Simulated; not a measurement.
# CsBa3: a listed cell, distorted in several ways

A set of self-consistent runs on CsBa3 under further strains and shifts, swapped elements, distortions that keep the symmetry, to map its energy surface near the listed cell.

Program: an electronic-structure code. Level of theory: DFT PBEsol, scalar-relativistic, plane waves, PAW. These are calculated values, not measurements.

## Step 1: Starting point

The structure is tetragonal, space group I4/mmm (No. 139). The conventional cell has a = 6.493 Å, b = 6.493 Å, c = 13.607 Å, α = 90.00°, β = 90.00°, γ = 90.00°.

Coordinates:

```cif
data_structure
_symmetry_space_group_name_H-M 'I4/mmm'
_symmetry_Int_Tables_number 139
_cell_length_a 6.4929
_cell_length_b 6.4929
_cell_length_c 13.6068
_cell_angle_alpha 90.000
_cell_angle_beta 90.000
_cell_angle_gamma 90.000
_cell_volume 573.64
loop_
_atom_site_label
_atom_site_type_symbol
_atom_site_symmetry_multiplicity
_atom_site_Wyckoff_symbol
_atom_site_fract_x
_atom_site_fract_y
_atom_site_fract_z
_atom_site_occupancy
Cs1 Cs 2 a 0.50000 0.50000 0.50000 1
Ba1 Ba 4 d 0.00000 0.50000 0.25000 1
Ba2 Ba 2 b 0.50000 0.50000 0.00000 1
```

The structure comes from the Materials Project (structure only).

## Step 2: One element swapped, cell strained: Cs → Na, first probe

What differs from the listed cell: Na takes all sites of Cs, and lengths are scaled by 0.947 as a first guess of the size; strain xx, yy, zz, yz, xz, xy = -2.2, -2.2, +3.8, +0.0, +0.0, +0.0 %.

input.yaml reads:

```yaml
crystal:
  lattice:
    - [-3.0072573516, 3.0072573516, 6.6887948829]
    - [3.0072573516, -3.0072573516, 6.6887948829]
    - [3.0072573516, 3.0072573516, -6.6887948829]
  atoms:
    - { symbol: Na, position: [0.0, 0.0, 0.0] }
    - { symbol: Ba, position: [0.75, 0.25, 0.5] }
    - { symbol: Ba, position: [0.25, 0.75, 0.5] }
    - { symbol: Ba, position: [0.5, 0.5, 0.0] }
basis:
  ecutwfc: 420
kpoints:
  mp_grid: { grid: [4, 4, 4] }
hamiltonian:
  xc: pbesol
scf:
  occupations: { method: gaussian, width: 0.1 }
output:
  forces: true
  stress: true
  eigenvalues: true
```

Standard output, cut to the lines that bear on the results:

```text
[...]
SCF converged after 7 iterations
Free energy (F): -19063.357287 eV
[...]
E sigma→0 (E₀):  -19063.339855 eV
Entropy (-TS):   -0.034864 eV (-8.716 meV/atom)
Fermi energy:    4.668682 eV
[...]
--- Forces (eV/Å), atoms counted from 1 ---
  atom   1  Na     0.00000000     0.00000000     0.00000000
  atom   2  Ba     0.00000000    -0.00000000     0.00000000
  atom   3  Ba    -0.00000000    -0.00000000     0.00000000
  atom   4  Ba    -0.00000000     0.00000000     0.00000000
[...]
--- Stress (GPa, compression-positive) ---
       -0.650914       0.000000       0.000000
        0.000000      -0.650914       0.000000
        0.000000       0.000000      -0.918488
  P = ⅓ Tr σ = -0.7401 GPa (-7.401 kbar)
--- Band table (eV; the first three rows and the last of 13) ---
  k-point 0: bands = ["-47.6977", "-24.4699", "-24.4308", "-24.3921", "-19.7855", "-19.7855", "-19.7743", "-9.7658", "-9.7361", "-9.7361", "-9.6110", "-9.6110", "-9.5232", "-9.4437", "-9.3960", "-9.3960", "1.8320", "3.9499", "4.2220", "4.8685", "5.1904", "5.1904", "5.3372", "5.8318"]
[...]
```

It took 4.2 s on 1 thread of an Arm CPU, shared host; peak memory 0.47 GiB.

## Step 3: Substitution of an element, cell strained: Cs → Na

input.yaml: that of step 2 with these lines changed.

```diff
@@ -13,3 +13,3 @@
 kpoints:
-  mp_grid: { grid: [4, 4, 4] }
+  mp_grid: { grid: [10, 10, 10] }
 hamiltonian:
```

Standard output, cut to the lines that bear on the results:

```text
Warning: RAYON_NUM_THREADS=1 ignored (pool sized by the plan → 1); use --threads N
[...]
Pseudopotentials: kind: paw
Pseudopotential: Na, paw, valence charge 9, recommended cutoff 420 eV (normal), Na.paw
Pseudopotential: Ba, paw, valence charge 10, recommended cutoff 420 eV (normal), Ba.paw
Functional definition: PBEsol
[...]
Crystal: 4 atoms, lattice volume = 241.963 Å³
Basis set: ecut = 420 eV, 4703 PW (Γ), exchange–correlation on 108×108×108 points (8 copies of the dense FFT grid, shifted against one another)
Bands: 24, of which v1, the nominal top of the filled ones, is band 20 counted from 1 (19 counted from 0)
Symmetry: 16 space group operations
Space group: I4/mmm (ITA 139), of the structure as read, at distance tolerance 6.2e-5 Å
k-points: 102 of 1000
[...]
SCF iter   1: F=—  HF=-19063.379918 eV  |F-HF|=—  |Δ(HF+E_count)|=         —  Δρ=2.06e-3  dr2=2.74e-2  ethr=1.77e-3  ⟨swp⟩=8.2  Hψ=13229  notcnv=0
[...]
SCF iter   7: F=-19063.375610 eV  HF=-19063.375610 eV  |F-HF|=2.14e-8  |Δ(HF+E_count)|=   1.80e-7  Δρ=3.89e-6  dr2=4.87e-8  ethr=2.56e-10  ⟨swp⟩=8.9  Hψ=14394  notcnv=0
[...]
SCF converged after 7 iterations
Free energy (F): -19063.375610 eV
[...]
E sigma→0 (E₀):  -19063.361358 eV
Entropy (-TS):   -0.028504 eV (-7.126 meV/atom)
Fermi energy:    4.637498 eV
[...]
--- Forces (eV/Å), atoms counted from 1 ---
  atom   1  Na     0.00000000     0.00000000     0.00000000
  atom   2  Ba     0.00000000    -0.00000000     0.00000000
  atom   3  Ba     0.00000000    -0.00000000     0.00000000
  atom   4  Ba    -0.00000000     0.00000000    -0.00000000
[...]
--- Stress (GPa, compression-positive) ---
       -0.664883       0.000000      -0.000000
        0.000000      -0.664883      -0.000000
        0.000000      -0.000000      -0.799850
  P = ⅓ Tr σ = -0.7099 GPa (-7.099 kbar)
--- Band table (eV; the first three rows and the last of 102) ---
[... band rows left out ...]
[...]
```

Wall time 28 s (1 thread of an Arm CPU, shared host); peak memory 0.75 GiB.

## Step 4: A distortion of lower symmetry

Against the listed cell: strain xx, yy, zz, yz, xz, xy = -2.3, -2.3, -2.0, +0.3, -0.3, -1.0 %; atoms moved by 0.03 Å root mean square, at most 0.05 Å.

input.yaml reads:

```yaml
crystal:
  lattice:
    - [-3.2204761344, 3.2204761344, 6.6856443261]
    - [3.1859149488, -3.1859149488, 6.6526601807]
    - [3.1555467144, 3.1209855288, -6.6691522534]
  atoms:
    - { symbol: Cs, position: [0.0050604116, 0.0050604116, 0.0101208232] }
    - { symbol: Ba, position: [0.7460139777, 0.2460139777, 0.4920279553] }
    - { symbol: Ba, position: [0.2500208946, 0.7500208946, 0.5000417891] }
    - { symbol: Ba, position: [0.4989047162, 0.4989047162, -0.0021905677] }
basis:
  ecutwfc: 420
kpoints:
  mp_grid: { grid: [8, 8, 8] }
hamiltonian:
  xc: pbesol
scf:
  occupations: { method: gaussian, width: 0.1 }
output:
  forces: true
  stress: true
  eigenvalues: true
```

Standard output, cut to the lines that bear on the results:

```text
Warning: RAYON_NUM_THREADS=1 ignored (pool sized by the plan → 1); use --threads N
[...]
[... 1 set-up line as earlier in the session ...]
Pseudopotential: Cs, paw, valence charge 9, recommended cutoff 420 eV (normal), Cs.paw
[... 2 set-up lines as earlier in the session ...]
[...]
Crystal: 4 atoms, lattice volume = 268.163 Å³
Basis set: ecut = 420 eV, 5259 PW (Γ), exchange–correlation on 120×108×108 points (8 copies of the dense FFT grid, shifted against one another)
Bands: 24, of which v1, the nominal top of the filled ones, is band 20 counted from 1 (19 counted from 0)
Symmetry: 2 space group operations
Space group: C2 (ITA 5), of the structure as read, at distance tolerance 6.4e-5 Å
k-points: 150 of 512 (time reversal used)
[...]
SCF iter   1: F=—  HF=-23173.004862 eV  |F-HF|=—  |Δ(HF+E_count)|=         —  Δρ=1.87e-3  dr2=1.41e-2  ethr=1.77e-3  ⟨swp⟩=8.7  Hψ=19935  notcnv=0
[...]
SCF iter   7: F=-23173.002993 eV  HF=-23173.002993 eV  |F-HF|=3.29e-9  |Δ(HF+E_count)|=   1.20e-8  Δρ=1.36e-6  dr2=9.97e-9  ethr=2.56e-10  ⟨swp⟩=8.9  Hψ=18973  notcnv=0
[...]
SCF converged after 7 iterations
Free energy (F): -23173.002993 eV
[...]
E sigma→0 (E₀):  -23172.985957 eV
Entropy (-TS):   -0.034072 eV (-8.518 meV/atom)
Fermi energy:    5.194773 eV
[...]
--- Forces (eV/Å), atoms counted from 1 ---
  atom   1  Cs    -0.04363895    -0.04363895    -0.00000000
  atom   2  Ba     0.03637112     0.03637112     0.00000000
  atom   3  Ba    -0.01561095    -0.01561095     0.00000000
  atom   4  Ba     0.02287892     0.02287892     0.00000000
[...]
--- Stress (GPa, compression-positive) ---
       -0.065488       0.170745       0.034327
        0.170745      -0.065488      -0.034327
        0.034327      -0.034327      -0.160136
  P = ⅓ Tr σ = -0.0970 GPa (-0.970 kbar)
--- Band table (eV; the first three rows and the last of 150) ---
[... band rows left out ...]
[...]
```

Wall time 76 s (1 thread of an Arm CPU, shared host); peak memory 1 GiB.

## Step 5: Substitution of an element, cell strained: Cs → Na, first probe

Against the listed cell: Na takes all sites of Cs, and lengths are scaled by 0.947 as a first guess of the size; strain xx, yy, zz, yz, xz, xy = -2.8, -2.8, -2.8, +0.0, +0.0, +0.0 %.

input.yaml reads:

```yaml
crystal:
  lattice:
    - [-2.9892037811, 2.9892037811, 6.2642476055]
    - [2.9892037811, -2.9892037811, 6.2642476055]
    - [2.9892037811, 2.9892037811, -6.2642476055]
  atoms:
    - { symbol: Na, position: [0.0, 0.0, 0.0] }
    - { symbol: Ba, position: [0.75, 0.25, 0.5] }
    - { symbol: Ba, position: [0.25, 0.75, 0.5] }
    - { symbol: Ba, position: [0.5, 0.5, 0.0] }
basis:
  ecutwfc: 420
kpoints:
  mp_grid: { grid: [4, 4, 4] }
hamiltonian:
  xc: pbesol
scf:
  occupations: { method: gaussian, width: 0.1 }
output:
  forces: true
  stress: true
  eigenvalues: true
```

Standard output, cut to the lines that bear on the results:

```text
[...]
SCF converged after 7 iterations
Free energy (F): -19063.417789 eV
[...]
E sigma→0 (E₀):  -19063.404630 eV
Entropy (-TS):   -0.026317 eV (-6.579 meV/atom)
Fermi energy:    5.197210 eV
[...]
--- Forces (eV/Å), atoms counted from 1 ---
  atom   1  Na    -0.00000000     0.00000000    -0.00000000
  atom   2  Ba     0.00000000     0.00000000     0.00000000
  atom   3  Ba     0.00000000     0.00000000     0.00000000
  atom   4  Ba    -0.00000000     0.00000000    -0.00000000
[...]
--- Stress (GPa, compression-positive) ---
       -0.215482       0.000000       0.000000
        0.000000      -0.215482      -0.000000
        0.000000       0.000000      -0.170595
  P = ⅓ Tr σ = -0.2005 GPa (-2.005 kbar)
--- Band table (eV; the first three rows and the last of 13) ---
  k-point 0: bands = ["-47.0600", "-23.8168", "-23.7577", "-23.7434", "-19.1484", "-19.1484", "-19.1418", "-9.1808", "-9.1189", "-9.1189", "-8.9641", "-8.9641", "-8.8910", "-8.7501", "-8.7397", "-8.7397", "2.2903", "4.4675", "4.7460", "5.3127", "5.6832", "5.6832", "5.9128", "6.3595"]
[...]
```

Run time: 4 s. Hardware: 1 thread of an Arm CPU, shared host; peak memory 0.46 GiB.

## Step 6: One element swapped, cell strained: Cs → Na

input.yaml: that of step 5 with these lines changed.

```diff
@@ -13,3 +13,3 @@
 kpoints:
-  mp_grid: { grid: [4, 4, 4] }
+  mp_grid: { grid: [10, 10, 10] }
 hamiltonian:
```

Standard output, cut to the lines that bear on the results:

```text
Warning: RAYON_NUM_THREADS=1 ignored (pool sized by the plan → 1); use --threads N
[...]
[... 4 set-up lines as earlier in the session ...]
[...]
Crystal: 4 atoms, lattice volume = 223.893 Å³
Basis set: ecut = 420 eV, 4361 PW (Γ), exchange–correlation on 108×108×108 points (8 copies of the dense FFT grid, shifted against one another)
Bands: 24, of which v1, the nominal top of the filled ones, is band 20 counted from 1 (19 counted from 0)
[... 1 set-up line as earlier in the session ...]
Space group: I4/mmm (ITA 139), of the structure as read, at distance tolerance 6.1e-5 Å
k-points: 102 of 1000
[...]
SCF iter   1: F=—  HF=-19063.426790 eV  |F-HF|=—  |Δ(HF+E_count)|=         —  Δρ=2.13e-3  dr2=1.45e-2  ethr=1.77e-3  ⟨swp⟩=8.0  Hψ=13078  notcnv=0
[...]
SCF iter   7: F=-19063.424692 eV  HF=-19063.424692 eV  |F-HF|=6.25e-9  |Δ(HF+E_count)|=   7.61e-8  Δρ=2.72e-6  dr2=2.47e-8  ethr=2.56e-10  ⟨swp⟩=7.5  Hψ=13548  notcnv=0
[...]
SCF converged after 7 iterations
Free energy (F): -19063.424692 eV
[...]
E sigma→0 (E₀):  -19063.411188 eV
Entropy (-TS):   -0.027008 eV (-6.752 meV/atom)
Fermi energy:    5.150423 eV
[...]
--- Forces (eV/Å), atoms counted from 1 ---
  atom   1  Na    -0.00000000     0.00000000     0.00000000
  atom   2  Ba    -0.00000000    -0.00000000     0.00000000
  atom   3  Ba     0.00000000    -0.00000000     0.00000000
  atom   4  Ba    -0.00000000     0.00000000    -0.00000000
[...]
--- Stress (GPa, compression-positive) ---
       -0.223105       0.000000       0.000000
        0.000000      -0.223105      -0.000000
        0.000000       0.000000      -0.049008
  P = ⅓ Tr σ = -0.1651 GPa (-1.651 kbar)
--- Band table (eV; the first three rows and the last of 102) ---
[... band rows left out ...]
[...]
```

Wall time 25 s (1 thread of an Arm CPU, shared host); peak memory 0.72 GiB.

## Step 7: A change within the space group

The change: strain xx, yy, zz, yz, xz, xy = -2.1, -2.1, +3.9, +0.0, +0.0, +0.0 %.

input.yaml reads:

```yaml
crystal:
  lattice:
    - [-3.1777107442, 3.1777107442, 7.0674903281]
    - [3.1777107442, -3.1777107442, 7.0674903281]
    - [3.1777107442, 3.1777107442, -7.0674903281]
  atoms:
    - { symbol: Cs, position: [0.0, 0.0, 0.0] }
    - { symbol: Ba, position: [0.75, 0.25, 0.5] }
    - { symbol: Ba, position: [0.25, 0.75, 0.5] }
    - { symbol: Ba, position: [0.5, 0.5, 0.0] }
basis:
  ecutwfc: 420
kpoints:
  mp_grid: { grid: [10, 10, 10] }
hamiltonian:
  xc: pbesol
scf:
  occupations: { method: gaussian, width: 0.1 }
output:
  forces: true
  stress: true
  eigenvalues: true
```

Standard output, cut to the lines that bear on the results:

```text
Warning: RAYON_NUM_THREADS=1 ignored (pool sized by the plan → 1); use --threads N
[...]
[... 4 set-up lines as earlier in the session ...]
[...]
Crystal: 4 atoms, lattice volume = 285.466 Å³
Basis set: ecut = 420 eV, 5543 PW (Γ), exchange–correlation on 120×120×120 points (8 copies of the dense FFT grid, shifted against one another)
Bands: 24, of which v1, the nominal top of the filled ones, is band 20 counted from 1 (19 counted from 0)
[... 1 set-up line as earlier in the session ...]
Space group: I4/mmm (ITA 139), of the structure as read, at distance tolerance 6.6e-5 Å
k-points: 102 of 1000
[...]
SCF iter   1: F=—  HF=-23172.965292 eV  |F-HF|=—  |Δ(HF+E_count)|=         —  Δρ=1.83e-3  dr2=1.47e-2  ethr=1.77e-3  ⟨swp⟩=9.0  Hψ=13739  notcnv=0
[...]
SCF iter   7: F=-23172.964536 eV  HF=-23172.964536 eV  |F-HF|=4.26e-9  |Δ(HF+E_count)|=   1.79e-8  Δρ=1.54e-6  dr2=1.26e-8  ethr=2.56e-10  ⟨swp⟩=8.8  Hψ=13093  notcnv=0
[...]
SCF converged after 7 iterations
Free energy (F): -23172.964536 eV
[...]
E sigma→0 (E₀):  -23172.950893 eV
Entropy (-TS):   -0.027288 eV (-6.822 meV/atom)
Fermi energy:    4.769511 eV
[...]
--- Forces (eV/Å), atoms counted from 1 ---
  atom   1  Cs     0.00000000     0.00000000     0.00000000
  atom   2  Ba     0.00000000     0.00000000     0.00000000
  atom   3  Ba     0.00000000     0.00000000     0.00000000
  atom   4  Ba     0.00000000     0.00000000    -0.00000000
[...]
--- Stress (GPa, compression-positive) ---
       -0.342435       0.000000       0.000000
        0.000000      -0.342435      -0.000000
        0.000000      -0.000000      -0.710063
  P = ⅓ Tr σ = -0.4650 GPa (-4.650 kbar)
--- Band table (eV; the first three rows and the last of 102) ---
[... band rows left out ...]
[...]
```

Wall time 35 s (1 thread of an Arm CPU, shared host); peak memory 0.86 GiB.

## Step 8: All points side by side

```
step                                                case  energy (meV/atom)  pressure (GPa)  largest force (eV/Å)  gap on the mesh (eV)
   3  substitution of an element, cell strained: Cs → Na                n/a            -0.7                  0.00                  0.00
   4                      a distortion of lower symmetry               +0.0            -0.1                  0.06                  0.00
   6         one element swapped, cell strained: Cs → Na                n/a            -0.2                  0.00                  0.00
   7                     a change within the space group              +8.8*            -0.5                  0.00                  0.00
```

Energies are counted from step 4, with the smearing taken to zero; a star marks another k mesh, which can shift energies by itself, so starred rows don't rank against the others. Other atoms or functionals have another zero of energy (n/a). A gap of 0.00 means none on the mesh at this level.

Among the distorted cells of the listed formula and level the largest force, 0.06 eV/Å, acts on Cs1 in step 4. The distorted cells of the listed formula and level show no gap on the mesh.
